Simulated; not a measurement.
# S on Pd (Palladium) (100)

The task, for Pd (Palladium): cut and relax a (100) slab, then find where and how strongly S adsorbs.

Program: an electronic-structure code. Level of theory: DFT RPBE, scalar-relativistic, plane waves, PAW. These are calculated values, not measurements.

## Step 1: Starting point

It takes space group Fm-3m (No. 225, cubic). The conventional cell has a = 3.979 Å, b = 3.979 Å, c = 3.979 Å, α = 90.00°, β = 90.00°, γ = 90.00°. Around Pd (site symmetry m-3m) lie 12 Pd at 2.81 Å.

Coordinates:

```cif
data_structure
_symmetry_space_group_name_H-M 'Fm-3m'
_symmetry_Int_Tables_number 225
_cell_length_a 3.9795
_cell_length_b 3.9795
_cell_length_c 3.9795
_cell_angle_alpha 90.000
_cell_angle_beta 90.000
_cell_angle_gamma 90.000
_cell_volume 63.02
loop_
_atom_site_label
_atom_site_type_symbol
_atom_site_symmetry_multiplicity
_atom_site_Wyckoff_symbol
_atom_site_fract_x
_atom_site_fract_y
_atom_site_fract_z
_atom_site_occupancy
Pd1 Pd 4 a 0.00000 0.00000 0.00000 1
```

It is the result of an earlier relaxation at this level (volume 15.75 Å³/atom; gap on the mesh: none (metal)).

## Step 2: The slab

Miller indices refer to the conventional cell of the relaxed bulk, Fm-3m (No. 225): a = 3.979 Å, b = 3.979 Å, c = 3.979 Å, α = 90.00°, β = 90.00°, γ = 90.00°.

A (100) slab, 6.0 Å thick as cut, with 17 Å of vacuum; its outer planes are Pd (top) and Pd (bottom).

The slab as cut. Layers, bottom to top:

| plane | atoms per cell | height over the lowest (Å) |
| --- | --- | --- |
| 1 | Pd2 | 0.00 |
| 2 | Pd2 | 1.99 |
| 3 | Pd2 | 3.98 |
| 4 | Pd2 | 5.97 |

## Step 3: The clean surface, relaxed

input.yaml

```yaml
crystal:
  lattice:
    - [3.9794748157, 0.0, 0.0]
    - [0.0, 3.9794748157, 0.0]
    - [0.0, 0.0, 22.9692122235]
  atoms:
    - { symbol: Pd, position: [0.0, 0.5, 0.3700605801] }
    - { symbol: Pd, position: [0.5, 0.0, 0.3700605801] }
    - { symbol: Pd, position: [0.5, 0.5, 0.45668686] }
    - { symbol: Pd, position: [0.0, 0.0, 0.45668686] }
    - { symbol: Pd, position: [0.0, 0.5, 0.54331314] }
    - { symbol: Pd, position: [0.5, 0.0, 0.54331314] }
    - { symbol: Pd, position: [0.5, 0.5, 0.6299394199] }
    - { symbol: Pd, position: [0.0, 0.0, 0.6299394199] }
basis:
  ecutwfc: 420
kpoints:
  mp_grid: { grid: [7, 7, 1] }
hamiltonian:
  xc: rpbe
scf:
  occupations: { method: gaussian, width: 0.1 }
output:
  forces: true
  eigenvalues: true
  write_density: true
  write_potential: true
  elf: true
  volumetric_format: npy
relax:
  adjacent_minimum: "off"
  f_tol: 0.03
  max_steps: 70
  constraints: [{ sites: [0, 1, 2, 3] }]
efield:
  axis: 3
  dipole_correction: true
```

Started as:

```sh
> dft run input.yaml --threads 2 --pin off --max-ram 5120MiB --backend cpu --events-out ev --progress --plain --runs-dir out
```

Output:

```text
Warning: RAYON_NUM_THREADS=2 ignored (pool sized by the plan → 2); use --threads N
Engine: dft, x86_64-unknown-linux-gnu
Pseudopotentials: kind: paw
Pseudopotential: Pd, paw, valence charge 18, recommended cutoff 420 eV (normal), Pd.paw
Functional definition: RPBE
  parameter kappa = 0.804
  parameter beta = 0.06672455060314922
  exchange = rpbe_x(kappa = kappa, mu = beta*pi^2/3)
  correlation = pbe_c(beta = beta)
Crystal: 8 atoms, lattice volume = 363.745 Å³
Basis set: ecut = 420 eV, 7141 PW (Γ), exchange–correlation on 54×54×320 points (8 copies of the dense FFT grid, shifted against one another)
Bands: 87, of which v1, the nominal top of the filled ones, is band 72 counted from 1 (71 counted from 0)
Symmetry: 16 space group operations
k-points: 10 of 49
Non-local potential: Pd, projectors of the file, l = 0: 2, l = 1: 2, l = 2: 2, l = 3: 1
PAW form: soft (Blöchl's): semilocal exchange-correlation on the pseudo side does not see the compensation charge
PAW frozen core: Pd, regenerated for the run's functional, and the local potential with it (the file was generated under x = pbe(κ = 0.804, μ = 0.2195149727645171), c = pbe(β = 0.06672455060314922))
PAW one-centre angular grid: Pd, 590 points (default); XC on 64 Gauss nodes
Initial density: superposition of atomic densities (neutral atoms: chi_scale 0, normalization atom), corrected by the library's trained network
Initial wavefunctions: pseudopotential atomic-orbital guess
Functional: x = rpbe, c = pbe(β = 0.06672455060314922)
SCF iter   1: F=—  HF=-55842.088574 eV  |F-HF|=—  |Δ(HF+E_count)|=         —  Δρ=9.07e-3  dr2=8.59e-1  ethr=1.77e-3  p=0.000 e·Å  D=2.82e-13 V/Å  ΔV_dip=-0.00 eV  dr2_dipole=1.17e-9  V_vac-E_F(+/−)=4.80/4.80 eV  ⟨swp⟩=6.8  Hψ=3492  notcnv=0  defer=19
efield: sawtooth ramp at fractional position 0.9500 (placed from the atoms, in the widest stretch of the axis that holds none; the zero of the levels goes with the place), width 0.1000; the density the first Hamiltonian is built on has a dipole p = 0.000 e·Å; the dipole correction subtracts the counter field D = 2.82e-13 V/Å, which shifts the + side's vacuum level by -0.00 eV against the − side's; the planar-averaged density in the ramp window peaks in size at 2.2e-5 e/Å³
preconditioner: auto → LDOS  [metal: Δε(μ)=0.003 eV  Ē_g=6.302 eV  σ=0.100 eV  W_gap=0.02  n_scr=88 (ndim 8)  ℏωp=17.4 eV  f_vac=0.598  D(μ)=21.63/eV (n_scr^D=202)  β→1.0]
SCF iter   2: F=—  HF=-55842.103948 eV  |F-HF|=—  |Δ(HF+E_count)|=   1.54e-2  Δρ=8.23e-3  dr2=3.77e-1  ethr=5.97e-4  p=-0.000 e·Å  D=-8.78e-6 V/Å  ΔV_dip=0.00 eV  dr2_dipole=1.58e-7  V_vac-E_F(+/−)=4.86/4.86 eV  ⟨swp⟩=2.3  Hψ=1458  notcnv=0  defer=74
SCF iter   3: F=—  HF=-55842.064384 eV  |F-HF|=—  |Δ(HF+E_count)|=   3.96e-2  Δρ=3.63e-3  dr2=2.09e-1  ethr=2.62e-4  p=-0.000 e·Å  D=-4.90e-6 V/Å  ΔV_dip=0.00 eV  dr2_dipole=1.88e-9  V_vac-E_F(+/−)=4.83/4.83 eV  ⟨swp⟩=2.0  Hψ=1256  notcnv=0  defer=74
SCF iter   4: F=—  HF=-55842.056466 eV  |F-HF|=—  |Δ(HF+E_count)|=   7.92e-3  Δρ=1.36e-3  dr2=6.47e-3  ethr=1.45e-4  p=0.000 e·Å  D=6.58e-6 V/Å  ΔV_dip=-0.00 eV  dr2_dipole=1.30e-7  V_vac-E_F(+/−)=4.85/4.85 eV  ⟨swp⟩=1.3  Hψ=802  notcnv=0  defer=74
SCF iter   5: F=—  HF=-55842.057285 eV  |F-HF|=—  |Δ(HF+E_count)|=   8.19e-4  Δρ=4.05e-4  dr2=1.11e-3  ethr=4.49e-6  p=0.000 e·Å  D=3.69e-6 V/Å  ΔV_dip=-0.00 eV  dr2_dipole=5.42e-8  V_vac-E_F(+/−)=4.84/4.84 eV  ⟨swp⟩=2.0  Hψ=1268  notcnv=0  defer=73
SCF iter   6: F=—  HF=-55842.057398 eV  |F-HF|=—  |Δ(HF+E_count)|=   1.13e-4  Δρ=6.60e-5  dr2=3.16e-5  ethr=7.72e-7  p=0.000 e·Å  D=3.24e-6 V/Å  ΔV_dip=-0.00 eV  dr2_dipole=2.03e-8  V_vac-E_F(+/−)=4.85/4.85 eV  ⟨swp⟩=2.1  Hψ=1140  notcnv=0  defer=73
SCF iter   7: F=-55842.057424 eV  HF=-55842.057421 eV  |F-HF|=3.15e-6  |Δ(HF+E_count)|=   2.32e-5  Δρ=2.12e-5  dr2=1.60e-6  ethr=1.56e-8  p=0.000 e·Å  D=9.64e-7 V/Å  ΔV_dip=-0.00 eV  dr2_dipole=3.59e-10  V_vac-E_F(+/−)=4.85/4.85 eV  ⟨swp⟩=20.9  Hψ=8301  notcnv=0
SCF 1 converged in 7 iterations: F = -55842.057424 eV  dr2 = 1.60e-6
  Residual-converged pass: ⟨swp⟩=1.0  Hψ=910  notcnv=0  max |occ|·‖R‖ = 7.0e-9 eV (tolerance 1.0e-8 eV)  dr2=1.60e-6  dr2_onsite=5.58e-8  max |Δocc| = 1.6e-10
relax step   1: F+E_penalty+E_count = -55842.05742436 eV  Δ(F+E_penalty+E_count) = +0.000e0 eV  max|allowed force component| = 1.208e-1 eV/Å  Δτ_max = 0.0000 Å  (7 SCF iters, dr2 threshold 2.25e-5 eV, accepted)
[... 17 lines left out ...]
relax step   2: F+E_penalty+E_count = -55842.06182063 eV  Δ(F+E_penalty+E_count) = -4.396e-3 eV  max|allowed force component| = 6.300e-2 eV/Å  Δτ_max = 0.0744 Å  (10 SCF iters, dr2 threshold 9.12e-7 eV, accepted)
[... 16 lines left out ...]
relax step   3: F+E_penalty+E_count = -55842.06303696 eV  Δ(F+E_penalty+E_count) = -1.216e-3 eV  max|allowed force component| = 1.374e-3 eV/Å  Δτ_max = 0.0226 Å  (11 SCF iters, accepted)
WARN: The output density's exchange-correlation potential varies sharply where the density is thin. Do not read a vacuum level from v_tot or v_xc, or from such a field of the output density. On a cell that repeats whose density bears no net charge and no dipole along the vacuum's axis use v_es (v_loc + v_h of the components); under efield.dipole_correction with no amplitude use v_es + v_field, which holds any external_charges[].barrier, or the levels of the report's work_function block, which leave it out; under a non-zero efield.amplitude the vacuum is tilted and has no level; on a cell that repeats and bears such a dipole with no correction it is tilted too, and efield.dipole_correction with no amplitude gives each side of its ramp a level where efield: is served; in a cell that repeats whose density bears a net charge (total_charge, or a fill off its count) it is curved and has none; of a slab under crystal.periodic whose density bears no net charge use v_es, which has a level on each side, short of where the two are joined; of another it falls or rises all the way out and has none; of a slab beside external_charges read slab_vacuum_level instead, which it has where they leave it neutral. The grid or the basis barely resolves most such structure, and the values can differ between equally converged runs; as a rule a tighter scf.convergence.dr2_threshold does not remove it. Where the density itself ripples (under the LDA too) a higher basis.ecutwfc lessens it. The files hold the spikes' plane waves up to the density's cutoff. Files: v_tot_of_output_density and the like, and their columns of v_z.tsv (output.write_potential); v_xc_of_output_density and the like, and their columns of v_comp_z.tsv (output.write_potential_components). Measured: with its Gaussian average of σ = 0.25 Å subtracted twice, the exchange-correlation potential is over 0.1 eV at 4 of the grid points where the equally averaged density (valence and model cores) is under 1e-3 e/Å³, and 0.103 eV at the most among them, at an averaged density of 9.4e-4 e/Å³. The input density's (outcome.potential() and, of a run that writes arrays, v_tot and v_xc) is over 0.1 eV, so measured, at 8 points of its own thin density, 0.114 eV at the most. See output.write_potential in the manual, Limitations
SCF converged after 11 iterations
Free energy (F): -55842.063037 eV
Harris-Foulkes:  -55842.063037 eV  (|F-HF|=1.75e-9)
Internal energy: -55841.955582 eV  (E = F + TS)
E sigma→0 (E₀):  -55842.009310 eV
Entropy (-TS):   -0.107455 eV (-13.432 meV/atom)
Fermi energy:    3.166327 eV
Dipole field:    D = 0.000114 V/Å  (p = 0.000229 e·Å, saw-weighted, corrected)
Work function:   Φ+ = 4.8467 eV   Φ− = 4.8493 eV
Levels:          The Fermi level and band energies are counted from a zero that moves with the ramp; work functions are not
--- Per-component energies (eV) ---
  E_band       = -3422.915778
  E_kinetic    = 4103.959877
  E_local      = -214652.931080  (includes V_loc(G=0)·N_el)
  E_nonlocal   = 1736.085109
  E_hartree    = 104853.865507
  E_xc         = -1343.462685
  E_vxc        = -1681.175417  (∫ρ·V_xc dr)
  E_paw        = -30066.518986  (= ΣΔE_a)
  E_vpaw       = -2636.583318  (= ΣTr[D̂ρ^β])
  E_aug_tail   = 0.001749  (compensation charges beyond the density's cutoff)
  E_efield     = 0.000000  (sawtooth field / dipole correction)
  E_vefield    = 0.000303  (∫n·V_field dr)
  E_ewald      = 79527.915660
  E_core_change = -0.870732  (= ΣΔE_core)
  E_smearing   = -0.107455  (= −TS)
  E_closure    = -0.000000  (closes the sum)
  Σ components = -55842.063037   (vs F -55842.063037, Δ=0.00e0)
--- Forces (eV/Å), atoms counted from 1 ---
  atom   1  Pd    -0.00000000    -0.00000000     0.11854480
  atom   2  Pd    -0.00000000    -0.00000000     0.11854480
  atom   3  Pd     0.00000000     0.00000000    -0.11870854
  atom   4  Pd     0.00000000    -0.00000000    -0.11870854
  atom   5  Pd    -0.00000000     0.00000000    -0.00120539
  atom   6  Pd    -0.00000000     0.00000000    -0.00120539
  atom   7  Pd    -0.00000000    -0.00000000     0.00137386
  atom   8  Pd    -0.00000000     0.00000000     0.00137386
  max |Σ_I F_I| component: 9.47e-6 eV/Å
--- Band table (eV; the first three rows and the last of 10) ---
  k-point 0: bands = ["-80.7831", "-80.7485", "-80.7483", "-80.7293", "-80.2876", "-80.2610", "-80.2562", "-80.2296", "-46.6190", "-46.5950", "-46.5950", "-46.5106", "-46.4959", "-46.4959", "-46.4852", "-46.4599", "-46.4230", "-46.4230", "-46.3556", "-46.3556", "-46.1575", "-46.1575", "-46.1279", "-46.1279", "-46.0072", "-46.0072", "-45.9770", "-45.9770", "-45.9038", "-45.8828", "-45.8723", "-45.8500", "-2.8911", "-1.6065", "-1.3612", "-1.3420", "-1.2674", "-1.2225", "-1.1051", "-1.1051", "-0.8062", "-0.5913", "-0.5145", "-0.4770", "-0.0379", "-0.0379", "0.0895", "0.5333", "0.8619", "0.8619", "1.3869", "1.3869", "1.6771", "1.6948", "1.6948", "1.9540", "2.1809", "2.3927", "2.3928", "2.4026", "2.5902", "2.6457", "2.6457", "2.8225", "2.8225", "2.9583", "2.9594", "2.9999", "3.1521", "3.2623", "3.2623", "3.4043", "3.4192", "3.6992", "3.7289", "4.4375", "5.9249", "7.5456", "7.5456", "7.9471", "8.0687", "9.0945", "9.8115", "9.8115", "10.0790", "11.7406", "12.4017"]
[... 3 lines left out ...]
--- Relaxed structure (3 steps of the walk, 3 accepted, 0 SCFs on fresh bases) ---
  F+E_penalty+E_count = -55842.06303696 eV   max|allowed force component| = 1.374e-3 eV/Å
  atoms:
    - { symbol: Pd, position: [0.0, 0.5, 0.37006058010000004] }
    - { symbol: Pd, position: [0.5, 0.0, 0.37006058010000004] }
    - { symbol: Pd, position: [0.5, 0.5, 0.45668686] }
    - { symbol: Pd, position: [0.0, 0.0, 0.45668686] }
    - { symbol: Pd, position: [-4.4899176298357416e-36, 0.5, 0.542358742668996] }
    - { symbol: Pd, position: [0.5, -4.7262290840376226e-36, 0.542358742668996] }
    - { symbol: Pd, position: [0.5, 0.5, 0.6276838821970601] }
    - { symbol: Pd, position: [3.932222597919302e-35, 3.0247866137840786e-36, 0.6276838821970601] }
```

It took 45 s on 2 threads of Intel Xeon Platinum 8488C (Sapphire Rapids), shared host; peak memory 0.83 GiB.

Relaxation path:

```
step  E - E(step 1) (eV/cell)  largest force component (eV/Å)
   1                   0.0000                          0.1208
   2                  -0.0044                          0.0630
   3                  -0.0056                          0.0014
```

Step 1 is the start.

The cell repeats along c, and a dipole correction in the vacuum removes the field between the copies.

Atoms 1, 2, 3, 4 (counted from 1; the input counts from 0) are held at their places.

Read from this run: work function 4.85 eV.

Plane-averaged electrostatic potential energy of an electron across the slab, counted from the Fermi level:

z (Å), V (eV) and a bar:
```
     2.58       4.85 ##############################
     2.87       4.85 ##############################
     3.45       4.85 ##############################
     3.73       4.85 ##############################
     4.02       4.85 ##############################
     4.31       4.85 ##############################
     4.88       4.85 ##############################
     5.17       4.84 ##############################
     5.46       4.84 ##############################
     5.74       4.82 ##############################
     6.32       4.72 ##############################
     6.60       4.58 ##############################
     6.89       4.28 #############################
     7.18       3.61 ############################
     7.75      -2.00 ###################
     8.04      -8.22 #########
     8.33     -13.33 #
     8.90      -9.50 #######
     9.19      -3.72 ################
     9.47      -0.45 ######################
     9.76      -3.18 #################
    10.34     -13.65 #
    10.62     -13.86 
    10.91      -9.43 #######
    11.20      -3.74 ################
    11.77      -4.15 ################
    12.06      -9.86 #######
    12.35     -14.04 
    12.63     -13.43 #
    13.21      -2.94 ##################
    13.49      -0.88 #####################
    13.78      -4.82 ###############
    14.07     -10.55 ######
    14.64     -12.66 ##
    14.93      -7.12 ###########
    15.22      -1.01 #####################
    15.79       3.77 ############################
    16.08       4.34 #############################
    16.37       4.61 ##############################
    16.65       4.73 ##############################
    17.23       4.82 ##############################
    17.51       4.83 ##############################
    17.80       4.84 ##############################
    18.09       4.84 ##############################
    18.66       4.85 ##############################
    18.95       4.85 ##############################
    19.24       4.85 ##############################
    19.52       4.85 ##############################
    20.10       4.85 ##############################
    20.39       4.85 ##############################
```

Density in a lattice plane of the grid's cell (edges 3.98 and 22.97 Å, at 0.000 of the third edge), which holds Pd.

Ten even steps from ' ' (0.00 e/Å³) to '@' (13.33 e/Å³):
```
            
            
            
            
            
            
++..      ..
--          
    --@@--  
            
@@--      --
      ::    
    ..**..  
            
            
            
            
            
            
            
```
Columns run along the first of these edges and rows up along the second, over one cell in 6 and 20 even steps from the bottom left corner. Atoms in the plane (fractional): Pd at (0.50, 0.37), Pd at (0.00, 0.46), Pd at (0.50, 0.54), Pd at (0.00, 0.63).

ELF in the same plane.

Values, 12 rows by 6 columns:
```
0.00 0.00 0.00 0.00 0.00 0.00
0.00 0.00 0.00 0.00 0.00 0.00
0.01 0.01 0.01 0.00 0.01 0.01
0.42 0.25 0.13 0.10 0.13 0.25
0.29 0.21 0.20 0.37 0.20 0.21
0.32 0.20 0.21 0.34 0.21 0.20
0.39 0.21 0.20 0.26 0.20 0.21
0.10 0.14 0.27 0.46 0.27 0.14
0.00 0.01 0.01 0.01 0.01 0.01
0.00 0.00 0.00 0.00 0.00 0.00
0.00 0.00 0.00 0.00 0.00 0.00
0.00 0.00 0.00 0.00 0.00 0.00
```
Columns run along the first of these edges and rows up along the second, over one cell in 6 and 12 even steps from the bottom left corner. Atoms in the plane (fractional): Pd at (0.50, 0.37), Pd at (0.00, 0.46), Pd at (0.50, 0.54), Pd at (0.00, 0.63).

Both are smooth fields of the valence electrons: close to the nuclei they are not physical.

(Continued in part 2 of 3.)
